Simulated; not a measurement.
# C₃H₁₁PSi: single points with varied inputs, part 2 of 2

Gaussian basis; the settings change from run to run. The steps go on from the part before.

### 8 r2SCAN/STO-3G

Options: density fitting with cc-pVTZ-jkfit, the search for lower states set to full.

The input, in.yaml:

```yaml
crystal:
  periodic: [false, false, false]
  atoms:
    - {symbol: C, position_ang: [-0.512174, 0.777150, -1.490195]}
    - {symbol: Si, position_ang: [-0.009004, -0.037476, 0.120799]}
    - {symbol: C, position_ang: [1.567760, 0.742072, 0.767454]}
    - {symbol: C, position_ang: [0.236839, -1.876800, -0.140626]}
    - {symbol: P, position_ang: [-1.582666, 0.200276, 1.734325]}
    - {symbol: H, position_ang: [0.266009, 0.645749, -2.248396]}
    - {symbol: H, position_ang: [-1.437365, 0.344039, -1.877681]}
    - {symbol: H, position_ang: [-0.674097, 1.849172, -1.355008]}
    - {symbol: H, position_ang: [1.881175, 0.278469, 1.705835]}
    - {symbol: H, position_ang: [1.436605, 1.811996, 0.947783]}
    - {symbol: H, position_ang: [2.378941, 0.621900, 0.043462]}
    - {symbol: H, position_ang: [0.534729, -2.370799, 0.787240]}
    - {symbol: H, position_ang: [1.017590, -2.056989, -0.885308]}
    - {symbol: H, position_ang: [-0.680211, -2.353186, -0.496320]}
    - {symbol: H, position_ang: [-1.762716, 1.591239, 1.502611]}
    - {symbol: H, position_ang: [-2.661414, -0.166803, 0.884025]}
basis:
  gaussian: {orbitals: STO-3G, fitting: {mean_field: cc-pVTZ-jkfit}}
hamiltonian: {xc: {name: r2SCAN}}
scf: {lower_state_search: full}
output: {forces: true}
```

The run is started by

```bash
$ dft run in.yaml --threads 4 --pin off --events-out ev --progress --plain --max-ram 11315MiB
```

Log (excerpt; [...] marks lines left out):

```text
Functional definition: r2SCAN
  name "r2SCAN"
  cite "Furness, Kaplan, Ning, Perdew & Sun, J. Phys. Chem. Lett. 11, 8208 (2020) doi:10.1021/acs.jpclett.0c02405"
  cite "Furness, Kaplan, Ning, Perdew & Sun, J. Phys. Chem. Lett. 11, 9248 (2020) doi:10.1021/acs.jpclett.0c03077"
  parent r2scan
[...]
809 factors; integrals over basis functions are off by at most 1.1e-3 eV
[...]
mean field -20220.85363937 eV, -743.1026650599 hartree, gradient 5.3e-5 eV, S^2 0.000000; 0 other end points of the search recorded, 0 dependent functions left out
[...]
reference -20220.85364707 eV, -743.1026653428 hartree; 29, 29 occupied and 15, 15 virtual orbitals, 809 factors
Total energy: -20220.85364707 eV, -743.1026653428 hartree
Atom 0 at    -0.512174     0.777150    -1.490195 Å, force     0.126987    -0.074260     0.026822 eV/Å
[...]
Atom 6 at    -1.437365     0.344039    -1.877681 Å, force    -0.091366    -0.030507    -0.083734 eV/Å
Atom 7 at    -0.674097     1.849172    -1.355008 Å, force    -0.012938     0.122999    -0.030711 eV/Å
Atom 8 at     1.881175     0.278469     1.705835 Å, force     0.049558    -0.036740     0.088423 eV/Å
Atom 9 at     1.436605     1.811996     0.947783 Å, force     0.008048     0.100926     0.023607 eV/Å
Atom 10 at     2.378941     0.621900     0.043462 Å, force     0.132071     0.034376     0.007194 eV/Å
Atom 11 at     0.534729    -2.370799     0.787240 Å, force     0.035206    -0.064462     0.078986 eV/Å
Atom 12 at     1.017590    -2.056989    -0.885308 Å, force     0.056388    -0.115587    -0.045236 eV/Å
Atom 13 at    -0.680211    -2.353186    -0.496320 Å, force    -0.076302    -0.063158    -0.032609 eV/Å
Atom 14 at    -1.762716     1.591239     1.502611 Å, force    -0.040265    -0.303509    -0.147738 eV/Å
Atom 15 at    -2.661414    -0.166803     0.884025 Å, force     0.240690     0.240521     0.047791 eV/Å
Dipole moment:     0.025936     0.046234    -0.168490 e Å
```

Run time: 1.2 s. Hardware: 4 threads of Arm Neoverse V2, shared host.

Largest force 1.228 eV/Å, dipole 0.85 D.

### 9 wB97X-V/def2-SVPD

Edit in.yaml of step 8 so:

```diff
@@ -20,5 +20,4 @@
 basis:
-  gaussian: {orbitals: STO-3G, fitting: {mean_field: cc-pVTZ-jkfit}}
-hamiltonian: {xc: {name: r2SCAN}}
-scf: {lower_state_search: full}
+  gaussian: {orbitals: def2-SVPD}
+hamiltonian: {xc: {name: wB97X-V}}
 output: {forces: true}
```

The command is unchanged.

Log (excerpt; [...] marks lines left out):

```text
Functional definition: wB97X-V
  name "wB97X-V"
  cite "Mardirossian & Head-Gordon, Phys. Chem. Chem. Phys. 16, 9904 (2014) doi:10.1039/C3CP54374A"
  cite "Becke, J. Chem. Phys. 107, 8554 (1997) doi:10.1063/1.475007"
  cite "Vydrov & Van Voorhis, J. Chem. Phys. 133, 244103 (2010) doi:10.1063/1.3521275"
[...]
      + integral(e_c_pw_opposite_spin*poly(b97_u_opposite, cos0, cos1)) + vv10(b, c)
1693 factors; their error is unknown
720 factors; integrals over basis functions are off by at most 4.9e-6 eV
[...]
mean field -20447.11921539 eV, -751.4177716105 hartree, gradient 3.6e-5 eV, S^2 0.000000; 0 other end points of the search recorded, 0 dependent functions left out
[...]
reference -20447.11921272 eV, -751.4177715122 hartree; 29, 29 occupied and 167, 167 virtual orbitals, 1693 factors
Total energy: -20447.11921272 eV, -751.4177715122 hartree
[...]
Atom 6 at    -1.437365     0.344039    -1.877681 Å, force    -0.266729    -0.113866    -0.127954 eV/Å
Atom 7 at    -0.674097     1.849172    -1.355008 Å, force    -0.050327     0.312039     0.019814 eV/Å
Atom 8 at     1.881175     0.278469     1.705835 Å, force     0.100091    -0.123439     0.269348 eV/Å
Atom 9 at     1.436605     1.811996     0.947783 Å, force    -0.023139     0.307724     0.056487 eV/Å
Atom 10 at     2.378941     0.621900     0.043462 Å, force     0.231736    -0.024956    -0.190073 eV/Å
Atom 11 at     0.534729    -2.370799     0.787240 Å, force     0.084432    -0.153374     0.259152 eV/Å
Atom 12 at     1.017590    -2.056989    -0.885308 Å, force     0.212509    -0.063825    -0.204039 eV/Å
Atom 13 at    -0.680211    -2.353186    -0.496320 Å, force    -0.256634    -0.150158    -0.101726 eV/Å
Atom 14 at    -1.762716     1.591239     1.502611 Å, force    -0.017949     0.125160     0.032933 eV/Å
Atom 15 at    -2.661414    -0.166803     0.884025 Å, force    -0.108985    -0.058647    -0.028450 eV/Å
Dipole moment:     0.143828     0.027145    -0.285964 e Å
```

Run time: 10 s. Hardware: 4 threads of Arm Neoverse V2, shared host; peak memory 0.86 GiB.

Largest force 0.317 eV/Å, dipole 1.54 D.

### 10 All runs side by side

```csv
level,charge,multiplicity,geometry,functions,energy (eV),time
B3LYP5/x2c-TZVPPall,0,1,relaxed,331,-20495.759,35 s
CAM-B3LYP/def2-SVP,0,1,relaxed,133,-20448.706,1.9 s
PBE-QIDH/cc-pVDZ,0,1,"relaxed, point charge",133,-20440.690,19 s
SPW92/x2c-TZVPPall,-1,2,shaken,331,-20396.498,6 s
PBE/aug-cc-pVDZ,0,1,relaxed,222,-20445.303,3.9 s
wB97M-V/ANO-RCC-VTZP,0,1,shaken,312,-20482.405,34 s
r2SCAN/STO-3G,0,1,relaxed,44,-20220.854,1.2 s
wB97X-V/def2-SVPD,0,1,relaxed,196,-20447.119,10 s
```

### 11 Outcome

The summary covers parts 1 to 2.

| quantity | value |
| --- | --- |
| runs | 8 |
| quickest | r2SCAN/STO-3G, 1.2 s |
| slowest | B3LYP5/x2c-TZVPPall, 35 s |
| spread of total energies, same state and geometry | 274.9 eV |
| dipole, same state and geometry | 0.85 to 1.54 D |

Run time spans a factor of 29, from r2SCAN/STO-3G to B3LYP5/x2c-TZVPPall. The jobs differ in tasks and options as well as level. The totals spread over 275 eV; they can't be compared across methods or bases. Some of these runs are scalar-relativistic and others not, which shifts the totals of all-electron atoms past neon by several eV an atom and more; core potentials, where a basis has them, take the core out of the total altogether. At the PBE0-D4/def2-TZVP geometry and in the same state, the sound runs without point charges leave forces up to 1.23 eV/Å (r2SCAN/STO-3G), against 36.4 eV/Å where the atoms were moved. At that geometry and state the dipole changes by 82 % between the lowest and highest value.
